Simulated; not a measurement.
**Cu3Pt: which structure is lowest**

Aim: relax 2 candidate structures of Cu3Pt by the same steps and rank them by energy.

Program: an electronic-structure code. Level of theory: DFT PBE, scalar-relativistic, plane waves, PAW. These are calculated values, not measurements.

### 1 The starting structure

Symmetry: Pm-3m, No. 221, cubic system. Conventional cell: a = 3.710 Å, b = 3.710 Å, c = 3.710 Å, α = 90.00°, β = 90.00°, γ = 90.00°. Around Cu (site symmetry 4/mmm) lie 8 Cu at 2.62 Å and 4 Pt at 2.62 Å. Pt (site symmetry m-3m) has 12 Cu at 2.62 Å as nearest neighbours.

As a file:

```cif
data_structure
_symmetry_space_group_name_H-M 'Pm-3m'
_symmetry_Int_Tables_number 221
_cell_length_a 3.7100
_cell_length_b 3.7100
_cell_length_c 3.7100
_cell_angle_alpha 90.000
_cell_angle_beta 90.000
_cell_angle_gamma 90.000
_cell_volume 51.06
loop_
_atom_site_label
_atom_site_type_symbol
_atom_site_symmetry_multiplicity
_atom_site_Wyckoff_symbol
_atom_site_fract_x
_atom_site_fract_y
_atom_site_fract_z
_atom_site_occupancy
Cu1 Cu 3 c 0.00000 0.50000 0.50000 1
Pt1 Pt 1 a 0.00000 0.00000 0.00000 1
```

This is candidate A: structure reported for this formula (Pm-3m, No. 221).

### 2 Probe: one point at the start (candidate A)

The input, input.yaml:

```yaml
crystal:
  lattice:
    - [3.71, 0.0, 0.0]
    - [0.0, 3.71, 0.0]
    - [0.0, 0.0, 3.71]
  atoms:
    - { symbol: Cu, position: [0.0, 0.5, 0.5] }
    - { symbol: Cu, position: [0.5, 0.0, 0.5] }
    - { symbol: Cu, position: [0.5, 0.5, 0.0] }
    - { symbol: Pt, position: [0.0, 0.0, 0.0] }
basis:
  ecutwfc: 420
kpoints:
  mp_grid: { grid: [6, 6, 6] }
hamiltonian:
  xc: pbe
scf:
  occupations: { method: gaussian, width: 0.1 }
  lower_state_search: "off"
output:
  forces: true
  stress: true
  eigenvalues: true
```

Started as:

```console
$ dft run input.yaml --threads 1 --pin off --max-ram 2560MiB --backend cpu --events-out ev --progress --plain --runs-dir out
```

Output, shortened:

```text
Warning: RAYON_NUM_THREADS=1 ignored (pool sized by the plan → 1); use --threads N
[...]
Pseudopotentials: kind: paw
Pseudopotential: Cu, paw, valence charge 19, recommended cutoff 420 eV (normal), Cu.paw
Pseudopotential: Pt, paw, valence charge 18, recommended cutoff 420 eV (normal), Pt.paw
Functional definition: PBE
[...]
Crystal: 4 atoms, lattice volume = 51.065 Å³
Basis set: ecut = 420 eV, 1021 PW (Γ), exchange–correlation on 50×50×50 points (8 copies of the dense FFT grid, shifted against one another)
Bands: 45, of which v1, the nominal top of the filled ones, is band 38 counted from 1 (37 counted from 0)
Symmetry: 48 space group operations
Space group: Pm-3m (ITA 221), of the structure as read, at distance tolerance 3.7e-5 Å
[...]
SCF converged after 6 iterations
Free energy (F): -32399.092447 eV
[...]
E sigma→0 (E₀):  -32399.087840 eV
Entropy (-TS):   -0.009213 eV (-2.303 meV/atom)
Fermi energy:    18.071242 eV
[...]
--- Forces (eV/Å), atoms counted from 1 ---
  atom   1  Cu     0.00000000    -0.00000000    -0.00000000
  atom   2  Cu     0.00000000    -0.00000000    -0.00000000
  atom   3  Cu     0.00000000    -0.00000000    -0.00000000
  atom   4  Pt    -0.00000000     0.00000000     0.00000000
[...]
--- Stress (GPa, compression-positive) ---
        2.182537       0.000000       0.000000
        0.000000       2.182537       0.000000
        0.000000       0.000000       2.182537
  P = ⅓ Tr σ = 2.1825 GPa (21.825 kbar)
--- Band table (eV; the first three rows and the last of 20) ---
[...]
```

It took 3 s on 1 thread of Arm Neoverse V1, shared host; peak memory 0.33 GiB.

The probe gives pressure 2.2 GPa, largest force 0.00 eV/Å, gap on this mesh none (metal). The gap decides the next run's mesh: 12×12×12 points.

### 3 Relaxing cell and atoms (candidate A)

input.yaml: that of step 2 with these lines changed.

```diff
@@ -13,3 +13,3 @@
 kpoints:
-  mp_grid: { grid: [6, 6, 6] }
+  mp_grid: { grid: [12, 12, 12] }
 hamiltonian:
@@ -18,3 +18,2 @@
   occupations: { method: gaussian, width: 0.1 }
-  lower_state_search: "off"
 output:
@@ -23 +22,6 @@
   eigenvalues: true
+relax:
+  adjacent_minimum: "off"
+  f_tol: 0.01
+  max_steps: 80
+  cell: { stress_tol: 0.05 }
```

Started as:

```console
$ dft run input.yaml --threads 1 --pin off --max-ram 2560MiB --backend cpu --events-out ev --progress --plain --runs-dir out
```

Output:

```text
Warning: RAYON_NUM_THREADS=1 ignored (pool sized by the plan → 1); use --threads N
Engine: dft, aarch64-unknown-linux-gnu
Pseudopotentials: kind: paw
Pseudopotential: Cu, paw, valence charge 19, recommended cutoff 420 eV (normal), Cu.paw
Pseudopotential: Pt, paw, valence charge 18, recommended cutoff 420 eV (normal), Pt.paw
Functional definition: PBE
  parameter kappa = 0.804
  parameter beta = 0.06672455060314922
  exchange = pbe_x(kappa = kappa, mu = beta*pi^2/3)
  correlation = pbe_c(beta = beta)
Crystal: 4 atoms, lattice volume = 51.065 Å³
Basis set: ecut = 420 eV, 1021 PW (Γ), exchange–correlation on 50×50×50 points (8 copies of the dense FFT grid, shifted against one another)
Bands: 45, of which v1, the nominal top of the filled ones, is band 38 counted from 1 (37 counted from 0)
Symmetry: 48 space group operations
Space group: Pm-3m (ITA 221), of the structure as read, at distance tolerance 3.7e-5 Å
k-points: 84 of 1728
Non-local potential: Cu, projectors of the file, l = 0: 3, l = 1: 2, l = 2: 3, l = 3: 1
Non-local potential: Pt, projectors of the file, l = 0: 3, l = 1: 2, l = 2: 2, l = 3: 1
PAW form: soft (Blöchl's): semilocal exchange-correlation on the pseudo side does not see the compensation charge
PAW one-centre angular grid: Cu, 590 points (default); XC on 64 Gauss nodes
PAW one-centre angular grid: Pt, 590 points (default); XC on 64 Gauss nodes
Initial density: superposition of atomic densities (neutral atoms: chi_scale 0, normalization atom), corrected by the library's trained network
Initial wavefunctions: pseudopotential atomic-orbital guess
Functional: x = pbe(κ = 0.804, μ = 0.2195149727645171), c = pbe(β = 0.06672455060314922)
SCF iter   1: F=—  HF=-32399.081557 eV  |F-HF|=—  |Δ(HF+E_count)|=         —  Δρ=2.30e-3  dr2=1.26e-3  ethr=1.77e-3  ⟨swp⟩=5.5  Hψ=12160  notcnv=0  defer=50
preconditioner: auto → Kerker (q_TF=auto, 2.909 Å⁻¹)  [metal: Δε(μ)=0.009 eV  Ē_g=9.739 eV  σ=0.100 eV  W_gap=0.05  n_scr=18 (ndim 8)  ℏωp=34.1 eV  f_vac=0.000  D(μ)=1.45/eV (n_scr^D=6)]
SCF iter   2: F=—  HF=-32399.082626 eV  |F-HF|=—  |Δ(HF+E_count)|=   1.07e-3  Δρ=1.16e-3  dr2=2.73e-4  ethr=1.68e-6  ⟨swp⟩=3.0  Hψ=8683  notcnv=0  defer=52
SCF iter   3: F=—  HF=-32399.082738 eV  |F-HF|=—  |Δ(HF+E_count)|=   1.12e-4  Δρ=4.65e-4  dr2=7.34e-5  ethr=3.64e-7  ⟨swp⟩=2.0  Hψ=5430  notcnv=0  defer=52
SCF iter   4: F=—  HF=-32399.082735 eV  |F-HF|=—  |Δ(HF+E_count)|=   3.36e-6  Δρ=1.27e-4  dr2=5.83e-6  ethr=9.79e-8  ⟨swp⟩=2.1  Hψ=4828  notcnv=0  defer=52
SCF iter   5: F=—  HF=-32399.082737 eV  |F-HF|=—  |Δ(HF+E_count)|=   2.13e-6  Δρ=4.04e-5  dr2=7.41e-7  ethr=7.78e-9  ⟨swp⟩=2.0  Hψ=5373  notcnv=0  defer=52
SCF iter   6: F=-32399.082737 eV  HF=-32399.082737 eV  |F-HF|=1.68e-8  |Δ(HF+E_count)|=   8.79e-8  Δρ=1.26e-5  dr2=7.36e-8  ethr=1.33e-10  ⟨swp⟩=6.8  Hψ=17257  notcnv=0
SCF 1 converged in 6 iterations: F = -32399.082737 eV  dr2 = 7.36e-8
relax step   1: F+E_penalty+E_count = -32399.08273722 eV  Δ(F+E_penalty+E_count) = +0.000e0 eV  max|allowed force component| = 2.919e-28 eV/Å  Δτ_max = 0.0000 Å  P = +2.409 GPa  Ω = 51.065 Å³  (6 SCF iters, dr2 threshold 1.00e-7 eV, accepted)
Crystal: 4 atoms, lattice volume = 51.677 Å³
Initial density: handed on by an earlier stage of this run
Initial wavefunctions: those handed on with the density
iter 1 solved again at ethr=4.50e-6 eV; its pass at ethr=3.10e-3 eV (dr2=3.38e-3 eV) is discarded
SCF iter   1: F=—  HF=-32399.088252 eV  |F-HF|=—  |Δ(HF+E_count)|=         —  Δρ=3.15e-3  dr2=3.39e-3  ethr=4.50e-6  ⟨swp⟩=2.0  Hψ=15930  notcnv=0
preconditioner: auto → Kerker (q_TF=auto, 2.903 Å⁻¹)  [metal: Δε(μ)=0.091 eV  Ē_g=9.680 eV  σ=0.100 eV  W_gap=0.40  n_scr=18 (ndim 8)  ℏωp=33.9 eV  f_vac=0.000  D(μ)=1.48/eV (n_scr^D=6)]
SCF iter   2: F=—  HF=-32399.087618 eV  |F-HF|=—  |Δ(HF+E_count)|=   6.33e-4  Δρ=8.52e-4  dr2=3.97e-4  ethr=4.50e-6  ⟨swp⟩=2.2  Hψ=4872  notcnv=0
SCF iter   3: F=—  HF=-32399.087504 eV  |F-HF|=—  |Δ(HF+E_count)|=   1.14e-4  Δρ=5.07e-4  dr2=1.19e-4  ethr=5.29e-7  ⟨swp⟩=2.5  Hψ=5668  notcnv=0
SCF iter   4: F=—  HF=-32399.087487 eV  |F-HF|=—  |Δ(HF+E_count)|=   1.73e-5  Δρ=1.37e-4  dr2=6.98e-6  ethr=1.58e-7  ⟨swp⟩=2.0  Hψ=4768  notcnv=0
SCF iter   5: F=—  HF=-32399.087490 eV  |F-HF|=—  |Δ(HF+E_count)|=   2.72e-6  Δρ=3.56e-5  dr2=1.16e-6  ethr=9.31e-9  ⟨swp⟩=2.0  Hψ=5390  notcnv=0
SCF iter   6: F=-32399.087490 eV  HF=-32399.087490 eV  |F-HF|=1.14e-7  |Δ(HF+E_count)|=   7.15e-8  Δρ=1.04e-5  dr2=1.24e-7  ethr=5.33e-10  ⟨swp⟩=4.2  Hψ=12353  notcnv=0
SCF 2 converged in 6 iterations: F = -32399.087490 eV  dr2 = 1.24e-7
relax step   2: F+E_penalty+E_count = -32399.08748974 eV  Δ(F+E_penalty+E_count) = -4.753e-3 eV  max|allowed force component| = 3.694e-29 eV/Å  Δτ_max = 0.0000 Å  P = +0.324 GPa  Ω = 51.677 Å³  energy of the carried Pulay correction = -4.176e-4 eV  (6 SCF iters, dr2 threshold 4.00e-7 eV, accepted)
Crystal: 4 atoms, lattice volume = 51.773 Å³
iter 1 solved again at ethr=1.15e-7 eV; its pass at ethr=3.10e-3 eV (dr2=8.60e-5 eV) is discarded
SCF iter   1: F=—  HF=-32399.087542 eV  |F-HF|=—  |Δ(HF+E_count)|=         —  Δρ=4.89e-4  dr2=8.29e-5  ethr=1.15e-7  ⟨swp⟩=2.0  Hψ=14772  notcnv=0
preconditioner: auto → Kerker (q_TF=auto, 2.902 Å⁻¹)  [metal: Δε(μ)=0.090 eV  Ē_g=9.652 eV  σ=0.100 eV  W_gap=0.40  n_scr=18 (ndim 8)  ℏωp=33.8 eV  f_vac=0.000  D(μ)=1.49/eV (n_scr^D=6)]
SCF iter   2: F=—  HF=-32399.087528 eV  |F-HF|=—  |Δ(HF+E_count)|=   1.38e-5  Δρ=1.40e-4  dr2=1.11e-5  ethr=1.10e-7  ⟨swp⟩=2.5  Hψ=5077  notcnv=0
SCF iter   3: F=—  HF=-32399.087525 eV  |F-HF|=—  |Δ(HF+E_count)|=   3.26e-6  Δρ=8.07e-5  dr2=3.08e-6  ethr=1.48e-8  ⟨swp⟩=1.9  Hψ=5217  notcnv=0
iter 4 did not close the SCF: its close was put off for the readings that it lacked (scf_convergence_deferred on its scf_iter line)
SCF iter   4: F=-32399.087524 eV  HF=-32399.087524 eV  |F-HF|=2.34e-8  |Δ(HF+E_count)|=   4.73e-7  Δρ=2.22e-5  dr2=2.19e-7  ethr=4.11e-9  ⟨swp⟩=2.0  Hψ=4736  notcnv=0
iter 5 did not close the SCF: its close was put off for the readings that it lacked (scf_convergence_deferred on its scf_iter line)
SCF iter   5: F=-32399.087524 eV  HF=-32399.087524 eV  |F-HF|=3.97e-8  |Δ(HF+E_count)|=   5.70e-8  Δρ=6.69e-6  dr2=4.12e-8  ethr=2.92e-10  ⟨swp⟩=2.1  Hψ=5438  notcnv=0
SCF iter   6: F=-32399.087524 eV  HF=-32399.087524 eV  |F-HF|=3.60e-9  |Δ(HF+E_count)|=  6.80e-10  Δρ=1.87e-6  dr2=4.29e-9  ethr=5.50e-11  ⟨swp⟩=2.6  Hψ=10831  notcnv=0
SCF 3 converged in 6 iterations: F = -32399.087524 eV  dr2 = 4.29e-9
relax step   3: F+E_penalty+E_count = -32399.08752442 eV  Δ(F+E_penalty+E_count) = -3.469e-5 eV  max|allowed force component| = 8.507e-29 eV/Å  Δτ_max = 0.0000 Å  P = +0.009 GPa  Ω = 51.773 Å³  energy of the carried Pulay correction = -4.829e-4 eV  (6 SCF iters, dr2 threshold 2.62e-7 eV, accepted)
Initial wavefunctions: pseudopotential atomic-orbital guess (no wavefunctions were taken with the density)
iter 1 solved again at ethr=1.23e-8 eV; its pass at ethr=3.10e-3 eV (dr2=9.21e-6 eV) is discarded
SCF iter   1: F=—  HF=-32399.087382 eV  |F-HF|=—  |Δ(HF+E_count)|=         —  Δρ=6.42e-4  dr2=4.48e-6  ethr=1.23e-8  ⟨swp⟩=3.8  Hψ=23473  notcnv=0
preconditioner: auto → Kerker (q_TF=auto, 2.902 Å⁻¹)  [metal: Δε(μ)=0.090 eV  Ē_g=9.650 eV  σ=0.100 eV  W_gap=0.40  n_scr=18 (ndim 8)  ℏωp=33.8 eV  f_vac=0.000  D(μ)=1.49/eV (n_scr^D=6)]
SCF iter   2: F=—  HF=-32399.087817 eV  |F-HF|=—  |Δ(HF+E_count)|=   4.35e-4  Δρ=3.27e-4  dr2=1.27e-6  ethr=5.98e-9  ⟨swp⟩=1.0  Hψ=3781  notcnv=0
SCF iter   3: F=—  HF=-32399.087969 eV  |F-HF|=—  |Δ(HF+E_count)|=   1.52e-4  Δρ=1.47e-5  dr2=2.79e-8  ethr=1.70e-9  ⟨swp⟩=1.1  Hψ=3785  notcnv=0
SCF iter   4: F=—  HF=-32399.087969 eV  |F-HF|=—  |Δ(HF+E_count)|=   1.19e-7  Δρ=2.98e-6  dr2=3.02e-9  ethr=3.72e-11  ⟨swp⟩=2.0  Hψ=6610  notcnv=0
SCF iter   5: F=—  HF=-32399.087969 eV  |F-HF|=—  |Δ(HF+E_count)|=   2.81e-9  Δρ=9.46e-7  dr2=2.02e-10  ethr=4.03e-12  ⟨swp⟩=2.0  Hψ=5422  notcnv=0
SCF iter   6: F=—  HF=-32399.087969 eV  |F-HF|=—  |Δ(HF+E_count)|=  2.22e-10  Δρ=2.63e-7  dr2=6.00e-11  ethr=1.00e-12  ⟨swp⟩=4.3  Hψ=13448  notcnv=0
SCF iter   7: F=-32399.087969 eV  HF=-32399.087969 eV  |F-HF|=7.28e-12  |Δ(HF+E_count)|=  2.18e-11  Δρ=1.69e-7  dr2=1.90e-11  ethr=1.00e-12  ⟨swp⟩=4.0  Hψ=11925  notcnv=0
SCF 4 converged in 7 iterations: F = -32399.087969 eV  dr2 = 1.90e-11
relax step   4: F+E_penalty+E_count = -32399.08796947 eV  Δ(F+E_penalty+E_count) = -4.451e-4 eV  max|allowed force component| = 2.985e-29 eV/Å  Δτ_max = 0.0000 Å  P = -0.003 GPa  Ω = 51.773 Å³  stress off target by 3.34e-3 GPa  SCF on the basis re-selected at this cell (its energy is not comparable with the rows above)  (7 SCF iters)
basis re-selected at this cell: Δ(F+E_penalty+E_count) = -4.451e-4 eV, ΔP = -0.013 GPa vs the last step (what re-selecting the basis moved, of the pressure what is left beyond the Pulay correction that the steps carried, after the strain that the cell walked since its last selection, with what the two solves' SCF thresholds leave and, on support functions, any second-order correction that the steps lacked; it is no measure of the basis error at this ecutwfc). This SCF's stress stands 3.34e-3 GPa from its target on what of the cell is left free (relax.cell.stress_tol is 5.00e-2 GPa) and its largest allowed force component is 2.98e-29 eV/Å (relax.f_tol is 1.00e-2 eV/Å): within both
SCF converged after 7 iterations
Free energy (F): -32399.087969 eV
Harris-Foulkes:  -32399.087969 eV  (|F-HF|=7.28e-12)
Internal energy: -32399.080504 eV  (E = F + TS)
E sigma→0 (E₀):  -32399.084237 eV
Entropy (-TS):   -0.007465 eV (-1.866 meV/atom)
Fermi energy:    17.786172 eV
--- Per-component energies (eV) ---
  E_band       = -1211.263028
  E_kinetic    = 1537.383576
  E_local      = -13928.232680  (includes V_loc(G=0)·N_el)
  E_nonlocal   = 1373.310528
  E_hartree    = 6052.690091
  E_xc         = -530.066108
  E_vxc        = -649.013465  (∫ρ·V_xc dr)
  E_paw        = -14445.929442  (= ΣΔE_a)
  E_vpaw       = -1650.091531  (= ΣTr[D̂ρ^β])
  E_aug_tail   = 0.000755  (compensation charges beyond the density's cutoff)
  E_ewald      = -12458.237224
  E_smearing   = -0.007465  (= −TS)
  E_closure    = -0.000000  (closes the sum)
  Σ components = -32399.087969   (vs F -32399.087969, Δ=0.00e0)
--- Forces (eV/Å), atoms counted from 1 ---
  atom   1  Cu     0.00000000     0.00000000     0.00000000
  atom   2  Cu     0.00000000     0.00000000     0.00000000
  atom   3  Cu     0.00000000     0.00000000     0.00000000
  atom   4  Pt     0.00000000     0.00000000    -0.00000000
  max |Σ_I F_I| component: 8.78e-29 eV/Å
--- Stress (GPa, compression-positive) ---
       -0.003340      -0.000000      -0.000000
       -0.000000      -0.003340       0.000000
       -0.000000       0.000000      -0.003340
  P = ⅓ Tr σ = -0.0033 GPa (-0.033 kbar)
--- Band table (eV; the first three rows and the last of 84) ---
  k-point 0: bands = ["-94.2921", "-94.2833", "-94.2833", "-80.0324", "-51.6920", "-51.6920", "-51.6920", "-51.6550", "-51.6550", "-51.6550", "-51.6406", "-51.6406", "-51.6406", "-34.2654", "-34.2654", "-34.2654", "8.7136", "12.5108", "12.5108", "13.3604", "13.3604", "13.3604", "13.5739", "15.2130", "15.2130", "15.2130", "16.0840", "16.0840", "16.5297", "16.6606", "16.6606", "16.6606", "17.1710", "17.1710", "17.7184", "17.7184", "17.7184", "19.6986", "19.6986", "19.6986", "24.8670", "26.5240", "26.5240", "29.3777", "29.3777"]
  k-point 1: bands = ["-94.2919", "-94.2834", "-94.2833", "-80.0324", "-51.6916", "-51.6916", "-51.6912", "-51.6551", "-51.6551", "-51.6550", "-51.6415", "-51.6409", "-51.6409", "-34.2659", "-34.2654", "-34.2654", "8.7998", "12.5499", "12.5516", "13.3849", "13.3897", "13.3897", "13.5962", "15.1852", "15.2343", "15.2343", "16.0608", "16.0918", "16.5084", "16.5735", "16.5735", "16.6607", "17.1172", "17.1416", "17.5079", "17.5079", "17.7152", "19.2594", "20.0197", "20.0197", "25.1040", "26.4411", "26.8929", "29.3147", "29.3593"]
  k-point 2: bands = ["-94.2916", "-94.2838", "-94.2833", "-80.0324", "-51.6902", "-51.6902", "-51.6887", "-51.6555", "-51.6555", "-51.6551", "-51.6440", "-51.6419", "-51.6419", "-34.2673", "-34.2654", "-34.2654", "9.0550", "12.6450", "12.6680", "13.4563", "13.4773", "13.4773", "13.6637", "15.1049", "15.2980", "15.2980", "15.9933", "16.1134", "16.3067", "16.3067", "16.4426", "16.6608", "16.9466", "17.0622", "17.1293", "17.1293", "17.7067", "18.3158", "20.7431", "20.7431", "25.4014", "26.2180", "28.0379", "29.0714", "29.0714"]
  k-point 83: bands = ["-94.2863", "-94.2863", "-94.2863", "-80.0322", "-51.7132", "-51.6803", "-51.6803", "-51.6803", "-51.6498", "-51.6498", "-51.6374", "-51.6374", "-51.6374", "-34.2709", "-34.2709", "-34.2709", "12.3926", "12.3926", "12.3926", "13.1071", "14.9156", "14.9156", "15.1704", "15.1704", "15.1704", "15.2580", "15.2580", "15.2580", "16.5383", "16.5383", "16.5383", "17.0381", "17.0732", "17.0732", "17.0732", "17.3226", "17.3226", "17.4663", "17.4663", "17.4663", "21.5207", "23.1555", "23.1555", "23.1555", "36.6166"]
--- Relaxed structure (3 steps of the walk, 3 accepted, 1 SCFs on fresh bases) ---
  F+E_penalty+E_count = -32399.08796947 eV   max|allowed force component| = 2.985e-29 eV/Å   (the final SCF, on the basis selected at the relaxed cell)
  cell:  # Å, volume = 51.7730 Å³
    - [3.727073122138297, -1.765435782354966e-34, -1.6049416203226964e-34]
    - [-4.814824860968088e-35, 3.727073122138297, 8.024708101613482e-35]
    - [4.814824860968088e-35, 8.024708101613482e-35, 3.727073122138297]
  atoms:
    - { symbol: Cu, position: [-1.9034348057738729e-34, 0.49999999999999994, 0.49999999999999994] }
    - { symbol: Cu, position: [0.49999999999999994, 8.651976389879273e-35, 0.49999999999999994] }
    - { symbol: Cu, position: [0.49999999999999994, 0.49999999999999994, 4.325988194940276e-35] }
    - { symbol: Pt, position: [6.402462528511292e-34, -1.5573557501784265e-34, -2.595592916964323e-35] }
```

Wall time 52 s (1 thread of Arm Neoverse V1, shared host); peak memory 0.43 GiB.

The steps of the relaxation:

```csv
step,energy from step 1 (eV/cell),largest force component (eV/Å),pressure (GPa),volume (Å³)
1,0.0000,0.0000,2.41,51.06
2,-0.0048,0.0000,0.32,51.68
3,-0.0048,0.0000,0.01,51.77
4,-0.0052,0.0000,0.00,51.77
```

Step 1 is the start. Step 4 repeats the geometry before it on a plane-wave basis chosen anew for that cell, so its energy need not be comparable with the rows above.

|  | before | after | change |
| --- | --- | --- | --- |
| a (Å) | 3.710 | 3.727 | +0.5 % |
| b (Å) | 3.710 | 3.727 | +0.5 % |
| c (Å) | 3.710 | 3.727 | +0.5 % |
| volume (Å³/atom) | 12.77 | 12.94 | +1.4 % |
| shortest distance (Å) | 2.623 | 2.635 | +0.5 % |
| space group (0.01 Å) | Pm-3m | Pm-3m | same |

Forces and stress were held to the start's 48 operations: a distortion of lower symmetry was not tested.

### 4 Variant: xc lda, n_extra_bands 16, lower_state_search light, ecutwfc left out

The input, input.yaml:

```yaml
crystal:
  lattice:
    - [3.7270731221, 0.0, 0.0]
    - [0.0, 3.7270731221, 0.0]
    - [0.0, 0.0, 3.7270731221]
  atoms:
    - { symbol: Cu, position: [0.0, 0.5, 0.5] }
    - { symbol: Cu, position: [0.5, 0.0, 0.5] }
    - { symbol: Cu, position: [0.5, 0.5, 0.0] }
    - { symbol: Pt, position: [0.0, 0.0, 0.0] }
kpoints:
  mp_grid: { grid: [12, 12, 12] }
hamiltonian:
  xc: lda
scf:
  occupations: { method: gaussian, width: 0.1 }
  n_extra_bands: 16
  lower_state_search: light
output:
  forces: true
  eigenvalues: true
  stress: true
```

Started as:

```console
$ dft run input.yaml --threads 1 --pin off --max-ram 2560MiB --backend cpu --events-out ev --progress --plain --runs-dir out
```

Output, shortened:

```text
Warning: RAYON_NUM_THREADS=1 ignored (pool sized by the plan → 1); use --threads N
scf.n_extra_bands = 16 over 38 filled bands (N_el = 75.0): the run solves 54 bands
[...]
Pseudopotentials: kind: paw
Pseudopotential: Cu, paw, valence charge 19, recommended cutoff 420 eV (normal), Cu.paw
Pseudopotential: Pt, paw, valence charge 18, recommended cutoff 420 eV (normal), Pt.paw
Functional definition: SPW92
[...]
Crystal: 4 atoms, lattice volume = 51.773 Å³
[...]
--- Forces (eV/Å), atoms counted from 1 ---
  atom   1  Cu     0.00000000     0.00000000     0.00000000
  atom   2  Cu     0.00000000    -0.00000000    -0.00000000
  atom   3  Cu     0.00000000    -0.00000000    -0.00000000
  atom   4  Pt    -0.00000000    -0.00000000     0.00000000
[...]
--- Stress (GPa, compression-positive) ---
      -14.336129       0.000000      -0.000000
        0.000000     -14.336129       0.000000
        0.000000       0.000000     -14.336129
  P = ⅓ Tr σ = -14.3361 GPa (-143.361 kbar)
--- Band table (eV; the first three rows and the last of 84) ---
[...]
```

Wall time 13 s (1 thread of Arm Neoverse V1, shared host); peak memory 0.44 GiB.

```
    run     ending   energy change  pressure (GPa)  gap (eV)  force (eV/Å)  cycles  time
 step 3  converged               -             0.0      0.00          0.00       -  52 s
variant  converged  not comparable           -14.3      0.00          0.00       7  13 s
```

Total energies don't compare across a change of functional; the pressure goes from 0.0 to -14.3 GPa. 

### 5 Candidate B: BiF3 (D0_3) type (Fm-3m, No. 225)

Symmetry: Fm-3m, No. 225, cubic system. The conventional cell has a = 6.023 Å, b = 6.023 Å, c = 6.023 Å, α = 90.00°, β = 90.00°, γ = 90.00°. Cu (site symmetry m-3m) is surrounded by 8 Cu at 2.61 Å. Around Cu (site symmetry -43m) lie 4 Cu at 2.61 Å and 4 Pt at 2.61 Å. Pt (site symmetry m-3m) is surrounded by 8 Cu at 2.61 Å.

```cif
data_structure
_symmetry_space_group_name_H-M 'P 1'
_symmetry_Int_Tables_number 1
_cell_length_a 4.2592
_cell_length_b 4.2592
_cell_length_c 4.2592
_cell_angle_alpha 60.000
_cell_angle_beta 60.000
_cell_angle_gamma 60.000
_cell_volume 54.64
loop_
_atom_site_label
_atom_site_type_symbol
_atom_site_fract_x
_atom_site_fract_y
_atom_site_fract_z
_atom_site_occupancy
Cu1 Cu 0.50000 0.50000 0.50000 1
Cu2 Cu 0.25000 0.25000 0.25000 1
Cu3 Cu 0.75000 0.75000 0.75000 1
Pt1 Pt 0.00000 0.00000 0.00000 1
```

(Part 1 of 2 ends here.)
